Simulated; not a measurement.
# PtS2 (P-3m1): the equilibrium volume

Aim: the volume at which the pressure of PtS2 (P-3m1) vanishes.

The COD entry's cell or inner coordinates are ideal or old and differ from later refinements, so a difference from it is no clean test against experiment.

Method: DFT PBEsol, scalar-relativistic, plane waves, PAW.

**1. The structure to begin with**

The structure is trigonal, space group P-3m1 (No. 164). Conventional cell: a = 3.555 Å, b = 3.555 Å, c = 5.056 Å, α = 90.00°, β = 90.00°, γ = 120.00°. Around Pt (site symmetry -3m) lie 6 S at 2.41 Å. S (site symmetry 3m) has 3 Pt at 2.41 Å as nearest neighbours.

As a file:

```cif
data_structure
_symmetry_space_group_name_H-M 'P-3m1'
_symmetry_Int_Tables_number 164
_cell_length_a 3.5550
_cell_length_b 3.5550
_cell_length_c 5.0555
_cell_angle_alpha 90.000
_cell_angle_beta 90.000
_cell_angle_gamma 120.000
_cell_volume 55.33
loop_
_atom_site_label
_atom_site_type_symbol
_atom_site_symmetry_multiplicity
_atom_site_Wyckoff_symbol
_atom_site_fract_x
_atom_site_fract_y
_atom_site_fract_z
_atom_site_occupancy
Pt1 Pt 1 a 0.00000 0.00000 0.00000 1
S1 S 2 d 0.33333 0.66667 0.25000 1
```

**2. Full relaxation**

Input file input.yaml:

```yaml
crystal:
  lattice:
    - [3.5549709891, 0.0, 0.0]
    - [-1.7774854946, 3.0786951863, 0.0]
    - [0.0, 0.0, 5.0555403223]
  atoms:
    - { symbol: Pt, position: [0.0, 0.0, 0.0] }
    - { symbol: S, position: [0.3333333333, 0.6666666667, 0.25] }
    - { symbol: S, position: [0.6666666667, 0.3333333333, 0.75] }
basis:
  ecutwfc: 420
  ecutrho_ratio: 4
kpoints:
  mp_grid: { grid: [12, 12, 8] }
hamiltonian:
  xc: pbesol
scf:
  occupations: { method: gaussian, width: 0.05 }
output:
  forces: true
  stress: true
  eigenvalues: true
relax:
  f_tol: 0.01
  max_steps: 60
  cell: { stress_tol: 0.04 }
```

On the command line:

```bash
dft run input.yaml --threads 8 --pin off --max-ram 15360MiB --backend cpu --events-out ev --progress --plain --runs-dir out
```

The program printed:

```text
Warning: RAYON_NUM_THREADS=8 ignored (pool sized by the plan → 8); use --threads N
Engine: dft, aarch64-unknown-linux-gnu
Pseudopotentials: kind: paw
Pseudopotential: Pt, paw, valence charge 18, recommended cutoff 420 eV (normal), Pt.paw
Pseudopotential: S, paw, valence charge 6, recommended cutoff 420 eV (normal), S.paw
Functional definition: PBEsol
  exchange = pbesol_x
  correlation = pbesol_c
Crystal: 3 atoms, lattice volume = 55.331 Å³
Basis set: ecut = 420 eV, 1067 PW (Γ), exchange–correlation on 48×48×72 points (8 copies of the dense FFT grid, shifted against one another)
Bands: 19, of which v1, the nominal top of the filled ones, is band 15 counted from 1 (14 counted from 0)
Symmetry: 12 space group operations
Space group: P-3m1 (ITA 164), of the structure as read, at distance tolerance 3.8e-5 Å
k-points: 131 of 1152
Non-local potential: Pt, projectors of the file, l = 0: 3, l = 1: 2, l = 2: 2, l = 3: 1
Non-local potential: S, projectors of the file, l = 0: 2, l = 1: 2, l = 2: 2
PAW form: soft (Blöchl's): semilocal exchange-correlation on the pseudo side does not see the compensation charge
PAW frozen core: Pt, regenerated for the run's functional, and the local potential with it (the file was generated under x = pbe(κ = 0.804, μ = 0.2195149727645171), c = pbe(β = 0.06672455060314922))
PAW frozen core: S, regenerated for the run's functional, and the local potential with it (the file was generated under x = pbe(κ = 0.804, μ = 0.2195149727645171), c = pbe(β = 0.06672455060314922))
PAW one-centre angular grid: Pt, 590 points (default); XC on 64 Gauss nodes
PAW one-centre angular grid: S, 110 points (default); XC on 64 Gauss nodes
Initial density: superposition of atomic densities (neutral atoms: chi_scale 0, normalization atom), corrected by the library's trained network
Initial wavefunctions: pseudopotential atomic-orbital guess
Functional: x = pbesol(κ = 0.804, μ = 0.12345679012345678), c = pbesol(β = 0.046)
SCF iter   1: F=—  HF=-14154.838999 eV  |F-HF|=—  |Δ(HF+E_count)|=         —  Δρ=3.95e-3  dr2=1.07e-2  ethr=1.77e-3  ⟨swp⟩=5.1  Hψ=12135  notcnv=0
preconditioner: auto → Resta (q_TF=auto, 2.464 Å⁻¹)  ε∞=7.2  [insulator: Δε(μ)=0.456 eV  Ē_g=9.424 eV  σ=0.050 eV  W_gap=1.00  n_scr=20 (ndim 8)  ℏωp=23.4 eV  f_vac=0.012  D(μ)=0.00/eV (n_scr^D=0)  ε∞_Penn≈7.2]
SCF iter   2: F=—  HF=-14154.837817 eV  |F-HF|=—  |Δ(HF+E_count)|=   1.18e-3  Δρ=2.13e-3  dr2=2.25e-3  ethr=3.57e-5  ⟨swp⟩=1.8  Hψ=4238  notcnv=0
SCF iter   3: F=—  HF=-14154.837536 eV  |F-HF|=—  |Δ(HF+E_count)|=   2.81e-4  Δρ=7.79e-4  dr2=4.82e-4  ethr=7.51e-6  ⟨swp⟩=2.2  Hψ=3905  notcnv=0
SCF iter   4: F=—  HF=-14154.837491 eV  |F-HF|=—  |Δ(HF+E_count)|=   4.46e-5  Δρ=2.18e-4  dr2=2.16e-5  ethr=1.61e-6  ⟨swp⟩=2.5  Hψ=3602  notcnv=0
SCF iter   5: F=—  HF=-14154.837537 eV  |F-HF|=—  |Δ(HF+E_count)|=   4.60e-5  Δρ=4.83e-5  dr2=1.31e-6  ethr=7.20e-8  ⟨swp⟩=2.0  Hψ=3629  notcnv=0
SCF iter   6: F=—  HF=-14154.837538 eV  |F-HF|=—  |Δ(HF+E_count)|=   6.86e-7  Δρ=1.56e-5  dr2=1.20e-7  ethr=4.36e-9  ⟨swp⟩=2.0  Hψ=3641  notcnv=0
SCF iter   7: F=-14154.837538 eV  HF=-14154.837538 eV  |F-HF|=5.32e-9  |Δ(HF+E_count)|=   2.02e-7  Δρ=3.15e-6  dr2=8.97e-9  ethr=3.33e-10  ⟨swp⟩=5.1  Hψ=10064  notcnv=0
SCF 1 converged in 7 iterations: F = -14154.837538 eV  dr2 = 8.97e-9
relax step   1: F+E_penalty+E_count = -14154.83753821 eV  Δ(F+E_penalty+E_count) = +0.000e0 eV  max|allowed force component| = 6.829e-1 eV/Å  Δτ_max = 0.0000 Å  P = -4.144 GPa  Ω = 55.331 Å³  (7 SCF iters, dr2 threshold 1.00e-7 eV, accepted)
Crystal: 3 atoms, lattice volume = 55.325 Å³
Basis set: ecut = 420 eV, 1055 PW (Γ), exchange–correlation on 48×48×72 points (8 copies of the dense FFT grid, shifted against one another)
Initial density: handed on by an earlier stage of this run
Initial wavefunctions: those handed on with the density
iter 1 solved again at ethr=6.69e-5 eV; its pass at ethr=3.10e-3 eV (dr2=2.01e-2 eV) is discarded
SCF iter   1: F=—  HF=-14154.876357 eV  |F-HF|=—  |Δ(HF+E_count)|=         —  Δρ=6.88e-3  dr2=2.04e-2  ethr=6.69e-5  ⟨swp⟩=1.0  Hψ=14530  notcnv=0
preconditioner: auto → Resta (q_TF=auto, 2.464 Å⁻¹)  ε∞=6.9  [insulator: Δε(μ)=0.662 eV  Ē_g=9.625 eV  σ=0.050 eV  W_gap=1.00  n_scr=20 (ndim 8)  ℏωp=23.4 eV  f_vac=0.015  D(μ)=0.00/eV (n_scr^D=0)  ε∞_Penn≈6.9]
SCF iter   2: F=—  HF=-14154.872473 eV  |F-HF|=—  |Δ(HF+E_count)|=   3.88e-3  Δρ=3.61e-3  dr2=3.78e-3  ethr=6.69e-5  ⟨swp⟩=2.2  Hψ=3127  notcnv=0
SCF iter   3: F=—  HF=-14154.871674 eV  |F-HF|=—  |Δ(HF+E_count)|=   7.99e-4  Δρ=1.30e-3  dr2=7.97e-4  ethr=1.26e-5  ⟨swp⟩=2.3  Hψ=3702  notcnv=0
SCF iter   4: F=—  HF=-14154.871521 eV  |F-HF|=—  |Δ(HF+E_count)|=   1.53e-4  Δρ=2.68e-4  dr2=4.35e-5  ethr=2.66e-6  ⟨swp⟩=2.5  Hψ=3491  notcnv=0
SCF iter   5: F=—  HF=-14154.871510 eV  |F-HF|=—  |Δ(HF+E_count)|=   1.16e-5  Δρ=5.66e-5  dr2=2.69e-6  ethr=1.45e-7  ⟨swp⟩=1.5  Hψ=3128  notcnv=0
SCF iter   6: F=-14154.871511 eV  HF=-14154.871511 eV  |F-HF|=7.91e-8  |Δ(HF+E_count)|=   1.24e-6  Δρ=1.17e-5  dr2=8.14e-8  ethr=1.00e-9  ⟨swp⟩=7.0  Hψ=12055  notcnv=0
SCF 2 converged in 6 iterations: F = -14154.871511 eV  dr2 = 8.14e-8
relax step   2: F+E_penalty+E_count = -14154.87151097 eV  Δ(F+E_penalty+E_count) = -3.397e-2 eV  max|allowed force component| = 2.274e-1 eV/Å  Δτ_max = 0.0709 Å  P = +0.044 GPa  Ω = 55.325 Å³  energy of the carried Pulay correction = +1.015e-6 eV  (6 SCF iters, dr2 threshold 3.00e-7 eV, accepted)
Crystal: 3 atoms, lattice volume = 54.062 Å³
Basis set: ecut = 420 eV, 1043 PW (Γ), exchange–correlation on 48×48×72 points (8 copies of the dense FFT grid, shifted against one another)
iter 1 solved again at ethr=1.07e-5 eV; its pass at ethr=3.10e-3 eV (dr2=3.22e-3 eV) is discarded
SCF iter   1: F=—  HF=-14154.881376 eV  |F-HF|=—  |Δ(HF+E_count)|=         —  Δρ=3.58e-3  dr2=3.02e-3  ethr=1.07e-5  ⟨swp⟩=1.1  Hψ=14501  notcnv=0
preconditioner: auto → Resta (q_TF=auto, 2.473 Å⁻¹)  ε∞=7.0  [insulator: Δε(μ)=0.518 eV  Ē_g=9.647 eV  σ=0.050 eV  W_gap=1.00  n_scr=20 (ndim 8)  ℏωp=23.7 eV  f_vac=0.009  D(μ)=0.00/eV (n_scr^D=0)  ε∞_Penn≈7.0]
SCF iter   2: F=—  HF=-14154.880797 eV  |F-HF|=—  |Δ(HF+E_count)|=   5.79e-4  Δρ=1.90e-3  dr2=8.59e-4  ethr=1.01e-5  ⟨swp⟩=1.0  Hψ=2489  notcnv=0
SCF iter   3: F=—  HF=-14154.880612 eV  |F-HF|=—  |Δ(HF+E_count)|=   1.85e-4  Δρ=1.82e-4  dr2=1.31e-5  ethr=2.86e-6  ⟨swp⟩=2.4  Hψ=3946  notcnv=0
SCF iter   4: F=—  HF=-14154.880620 eV  |F-HF|=—  |Δ(HF+E_count)|=   8.67e-6  Δρ=3.44e-5  dr2=8.04e-7  ethr=4.38e-8  ⟨swp⟩=2.2  Hψ=4329  notcnv=0
iter 5 did not close the SCF: its close was put off for the readings that it lacked (scf_convergence_deferred on its scf_iter line)
SCF iter   5: F=-14154.880621 eV  HF=-14154.880621 eV  |F-HF|=1.42e-10  |Δ(HF+E_count)|=   3.87e-7  Δρ=1.09e-5  dr2=1.12e-7  ethr=2.68e-9  ⟨swp⟩=2.1  Hψ=3609  notcnv=0
SCF iter   6: F=-14154.880621 eV  HF=-14154.880621 eV  |F-HF|=4.10e-9  |Δ(HF+E_count)|=   3.78e-8  Δρ=3.32e-6  dr2=6.65e-9  ethr=3.72e-10  ⟨swp⟩=2.2  Hψ=8527  notcnv=0
SCF 3 converged in 6 iterations: F = -14154.880621 eV  dr2 = 6.65e-9
relax step   3: F+E_penalty+E_count = -14154.88062073 eV  Δ(F+E_penalty+E_count) = -9.110e-3 eV  max|allowed force component| = 2.634e-2 eV/Å  Δτ_max = 0.0408 Å  P = +0.225 GPa  Ω = 54.062 Å³  energy of the carried Pulay correction = +2.069e-4 eV  (6 SCF iters, dr2 threshold 3.00e-7 eV, accepted)
[... 12 lines left out ...]
relax step   4: F+E_penalty+E_count = -14154.88173118 eV  Δ(F+E_penalty+E_count) = -1.110e-3 eV  max|allowed force component| = 4.054e-3 eV/Å  Δτ_max = 0.0104 Å  P = -0.007 GPa  Ω = 53.724 Å³  energy of the carried Pulay correction = +2.627e-4 eV  (6 SCF iters, dr2 threshold 3.00e-7 eV, accepted)
[... 12 lines left out ...]
relax step   5: F+E_penalty+E_count = -14154.88322641 eV  Δ(F+E_penalty+E_count) = -1.495e-3 eV  max|allowed force component| = 1.235e-2 eV/Å  Δτ_max = 0.0351 Å  P = +0.051 GPa  Ω = 52.272 Å³  energy of the carried Pulay correction = +5.069e-4 eV  (6 SCF iters, dr2 threshold 2.43e-7 eV, accepted)
[... 11 lines left out ...]
relax step   6: F+E_penalty+E_count = -14154.88336906 eV  Δ(F+E_penalty+E_count) = -1.427e-4 eV  max|allowed force component| = 1.316e-3 eV/Å  Δτ_max = 0.0082 Å  P = -0.000 GPa  Ω = 52.586 Å³  energy of the carried Pulay correction = +4.535e-4 eV  (6 SCF iters, dr2 threshold 1.36e-8 eV, accepted)
[... 10 lines left out ...]
relax step   7: F+E_penalty+E_count = -14154.88336553 eV  Δ(F+E_penalty+E_count) = +3.526e-6 eV  max|allowed force component| = 2.588e-4 eV/Å  Δτ_max = 0.0017 Å  P = +0.005 GPa  Ω = 52.653 Å³  energy of the carried Pulay correction = +4.422e-4 eV  (6 SCF iters, accepted)
Basis set: ecut = 420 eV, 1005 PW (Γ), exchange–correlation on 48×48×64 points (8 copies of the dense FFT grid, shifted against one another)
Initial wavefunctions: pseudopotential atomic-orbital guess (no wavefunctions were taken with the density)
iter 1 solved again at ethr=1.09e-7 eV; its pass at ethr=3.10e-3 eV (dr2=3.27e-5 eV) is discarded
SCF iter   1: F=—  HF=-14154.882888 eV  |F-HF|=—  |Δ(HF+E_count)|=         —  Δρ=1.03e-4  dr2=7.55e-7  ethr=1.09e-7  ⟨swp⟩=3.0  Hψ=19266  notcnv=0
preconditioner: auto → Resta (q_TF=auto, 2.484 Å⁻¹)  ε∞=7.2  [insulator: Δε(μ)=0.235 eV  Ē_g=9.657 eV  σ=0.050 eV  W_gap=1.00  n_scr=20 (ndim 8)  ℏωp=24.0 eV  f_vac=0.005  D(μ)=0.00/eV (n_scr^D=0)  ε∞_Penn≈7.2]
SCF iter   2: F=—  HF=-14154.882938 eV  |F-HF|=—  |Δ(HF+E_count)|=   4.99e-5  Δρ=5.15e-5  dr2=1.71e-7  ethr=2.52e-9  ⟨swp⟩=2.6  Hψ=4226  notcnv=0
SCF iter   3: F=—  HF=-14154.882939 eV  |F-HF|=—  |Δ(HF+E_count)|=   6.21e-7  Δρ=3.90e-6  dr2=1.38e-9  ethr=5.70e-10  ⟨swp⟩=2.1  Hψ=4127  notcnv=0
SCF iter   4: F=—  HF=-14154.882939 eV  |F-HF|=—  |Δ(HF+E_count)|=   3.49e-9  Δρ=4.38e-7  dr2=4.02e-11  ethr=4.62e-12  ⟨swp⟩=2.8  Hψ=4469  notcnv=0
iter 5 did not close the SCF: its close was put off for the readings that it lacked (scf_convergence_deferred on its scf_iter line)
SCF iter   5: F=-14154.882939 eV  HF=-14154.882939 eV  |F-HF|=3.64e-12  |Δ(HF+E_count)|=  1.09e-11  Δρ=6.52e-8  dr2=2.51e-12  ethr=1.00e-12  ⟨swp⟩=1.0  Hψ=2489  notcnv=0
iter 6 did not close the SCF: its close was put off for the readings that it lacked (scf_convergence_deferred on its scf_iter line)
SCF iter   6: F=-14154.882939 eV  HF=-14154.882939 eV  |F-HF|=7.28e-12  |Δ(HF+E_count)|=  7.28e-12  Δρ=1.44e-8  dr2=1.83e-13  ethr=1.00e-12  ⟨swp⟩=1.0  Hψ=2489  notcnv=0
iter 7 did not close the SCF: its close was put off for the readings that it lacked (scf_convergence_deferred on its scf_iter line)
SCF iter   7: F=-14154.882939 eV  HF=-14154.882939 eV  |F-HF|=0.00e0  |Δ(HF+E_count)|=  3.64e-12  Δρ=4.62e-9  dr2=1.28e-14  ethr=1.00e-12  ⟨swp⟩=1.0  Hψ=2489  notcnv=0
iter 8 did not close the SCF: its close was put off for the readings that it lacked (scf_convergence_deferred on its scf_iter line)
SCF iter   8: F=-14154.882939 eV  HF=-14154.882939 eV  |F-HF|=7.28e-12  |Δ(HF+E_count)|=    0.00e0  Δρ=1.13e-9  dr2=6.92e-16  ethr=1.00e-12  ⟨swp⟩=1.0  Hψ=2489  notcnv=0
SCF iter   9: F=-14154.882939 eV  HF=-14154.882939 eV  |F-HF|=1.09e-11  |Δ(HF+E_count)|=  5.46e-12  Δρ=1.90e-10  dr2=1.78e-17  ethr=1.00e-12  ⟨swp⟩=2.0  Hψ=6624  notcnv=0
SCF 8 converged in 9 iterations: F = -14154.882939 eV  dr2 = 1.78e-17
relax step   8: F+E_penalty+E_count = -14154.88293902 eV  Δ(F+E_penalty+E_count) = +4.265e-4 eV  max|allowed force component| = 2.424e-4 eV/Å  Δτ_max = 0.0000 Å  P = +0.008 GPa  Ω = 52.653 Å³  stress off target by 1.03e-2 GPa  SCF on the basis re-selected at this cell (its energy is not comparable with the rows above)  (9 SCF iters)
basis re-selected at this cell: Δ(F+E_penalty+E_count) = +4.265e-4 eV, ΔP = +0.003 GPa vs the last step (what re-selecting the basis moved, of the pressure what is left beyond the Pulay correction that the steps carried, after the strain that the cell walked since its last selection, with what the two solves' SCF thresholds leave and, on support functions, any second-order correction that the steps lacked; it is no measure of the basis error at this ecutwfc). The dense FFT grid was sized anew with the basis: this SCF ran on 24×24×32 points, the steps before it on 24×24×36, so part of this shift can come from that change (see relax.cell in the input reference). This SCF's stress stands 1.03e-2 GPa from its target on what of the cell is left free (relax.cell.stress_tol is 4.00e-2 GPa) and its largest allowed force component is 2.42e-4 eV/Å (relax.f_tol is 1.00e-2 eV/Å): within both
SCF converged after 9 iterations
Free energy (F): -14154.882939 eV
Harris-Foulkes:  -14154.882939 eV  (|F-HF|=1.09e-11)
Internal energy: -14154.882939 eV  (E = F + TS)
E sigma→0 (E₀):  -14154.882939 eV
Entropy (-TS):   -0.000000 eV (-0.000 meV/atom)
Fermi energy:    12.072447 eV
--- Per-component energies (eV) ---
  E_band       = -299.806555
  E_kinetic    = 850.618113
  E_local      = -2869.224627  (includes V_loc(G=0)·N_el)
  E_nonlocal   = 258.856567
  E_hartree    = 1118.975966
  E_xc         = -452.830557
  E_vxc        = -477.541629  (∫ρ·V_xc dr)
  E_paw        = -10484.048694  (= ΣΔE_a)
  E_vpaw       = -300.467087  (= ΣTr[D̂ρ^β])
  E_aug_tail   = 0.000176  (compensation charges beyond the density's cutoff)
  E_ewald      = -2577.640762
  E_core_change = 0.410880  (= ΣΔE_core)
  E_smearing   = -0.000000  (= −TS)
  E_closure    = -0.000000  (closes the sum)
  Σ components = -14154.882939   (vs F -14154.882939, Δ=0.00e0)
--- Forces (eV/Å), atoms counted from 1 ---
  atom   1  Pt     0.00000000     0.00000000     0.00000000
  atom   2  S     -0.00000000    -0.00000000     0.00024238
  atom   3  S      0.00000000    -0.00000000    -0.00024238
  max |Σ_I F_I| component: 1.85e-17 eV/Å
--- Stress (GPa, compression-positive) ---
        0.010287      -0.000000      -0.000000
        0.000000       0.010287      -0.000000
       -0.000000      -0.000000       0.002504
  P = ⅓ Tr σ = 0.0077 GPa (0.077 kbar)
--- Band table (eV; the first three rows and the last of 131) ---
  k-point 0: bands = ["-87.8908", "-42.0940", "-42.0940", "-41.9724", "-3.8887", "-0.5366", "4.4419", "4.8692", "4.8692", "7.7493", "7.7493", "9.5929", "10.4658", "10.4658", "11.9639", "13.4248", "13.4248", "15.6900", "16.9745"]
  k-point 1: bands = ["-87.8908", "-42.0940", "-42.0940", "-41.9724", "-3.8247", "-0.7188", "4.6847", "4.8765", "4.8765", "7.7416", "7.7416", "9.5508", "10.3975", "10.3975", "11.6989", "13.5520", "13.5520", "15.8283", "17.2775"]
  k-point 2: bands = ["-87.8908", "-42.0940", "-42.0940", "-41.9725", "-3.6456", "-1.1497", "4.8943", "4.8943", "5.2868", "7.7239", "7.7239", "9.3860", "10.2444", "10.2444", "11.1411", "13.8626", "13.8626", "16.2416", "17.9312"]
  k-point 130: bands = ["-87.8904", "-42.1085", "-42.1085", "-41.9696", "-1.5768", "-1.5768", "5.0530", "5.0530", "5.4097", "7.2887", "7.2887", "7.5418", "8.1907", "9.5378", "9.5378", "13.9504", "13.9504", "18.6865", "19.3491"]
--- Relaxed structure (7 steps of the walk, 7 accepted, 1 SCFs on fresh bases) ---
  F+E_penalty+E_count = -14154.88293902 eV   max|allowed force component| = 2.424e-4 eV/Å   (the final SCF, on the basis selected at the relaxed cell)
  cell:  # Å, volume = 52.6527 Å³
    - [3.5715980138986154, 2.9002662525219466e-11, 5.9897663493811415e-18]
    - [-1.7857990069744245, 3.093094612127746, -4.352601674315153e-32]
    - [8.518073816367377e-18, 4.9179122109489975e-18, 4.766115263942563]
  atoms:
    - { symbol: Pt, position: [-1.3592713024121022e-34, -8.678926831023696e-35, 9.150217334567586e-19] }
    - { symbol: S, position: [0.33333333333333337, 0.6666666666666669, 0.2510705628527323] }
    - { symbol: S, position: [0.6666666666666667, 0.3333333333333334, 0.7489294371472676] }
```

Run time: 14 s. Hardware: 8 threads of Arm Neoverse N1, shared host; peak memory 0.48 GiB.

How the relaxation went:

```
step  energy from step 1 (meV/atom)  largest force component (eV/Å)  pressure (GPa)  volume (Å³/atom)
   1                            0.0                           0.683           -4.14            18.444
   2                          -11.3                           0.227            0.04            18.442
   3                          -14.4                           0.026            0.22            18.021
   4                          -14.7                           0.004           -0.01            17.908
   5                          -15.2                           0.012            0.05            17.424
   6                          -15.3                           0.001            0.00            17.529
   7                          -15.3                           0.000            0.00            17.551
   8                          -15.1                           0.000            0.01            17.551
```

Step 1 is the start. Step 8 repeats the geometry before it on a plane-wave basis chosen anew for the final cell, which shifts the energy by +0.1 meV/atom.

Result: volume 17.551 Å³/atom, pressure 0.01 GPa, gap on the mesh 0.23 eV.

**3. The cell, before and after**

How the cell compares, before and after:

| cell as typed | before | after | change |
| --- | --- | --- | --- |
| a (Å) | 3.555 | 3.572 | +0.5 % |
| b (Å) | 3.555 | 3.572 | +0.5 % |
| c (Å) | 5.056 | 4.766 | -5.7 % |
| volume (Å³/atom) | 18.444 | 17.551 | -4.8 % |
| shortest distance (Å) | 2.410 | 2.384 | -1.1 % |
| space group | P-3m1 | P-3m1 | same |

**4. Summary of results**

| quantity | value |
| --- | --- |
| volume | 17.551 Å³/atom |
| pressure | 0.01 GPa |
| conventional cell | a = 3.572 Å, b = 3.572 Å, c = 4.766 Å, α = 90.00°, β = 90.00°, γ = 120.00° |
| gap on the mesh | 0.23 eV |

In words: From the first run shown, the volume went from 18.44 to 17.55 Å³/atom (-4.8 %) in one relaxation, where the pressure is zero within 0.01 GPa. Spin–orbit coupling is left out, though the cell holds Pt; in elements this heavy it can shift levels and gaps by tenths of an eV. No dispersion term is included, so distances between weakly bound layers or units are the least certain numbers.
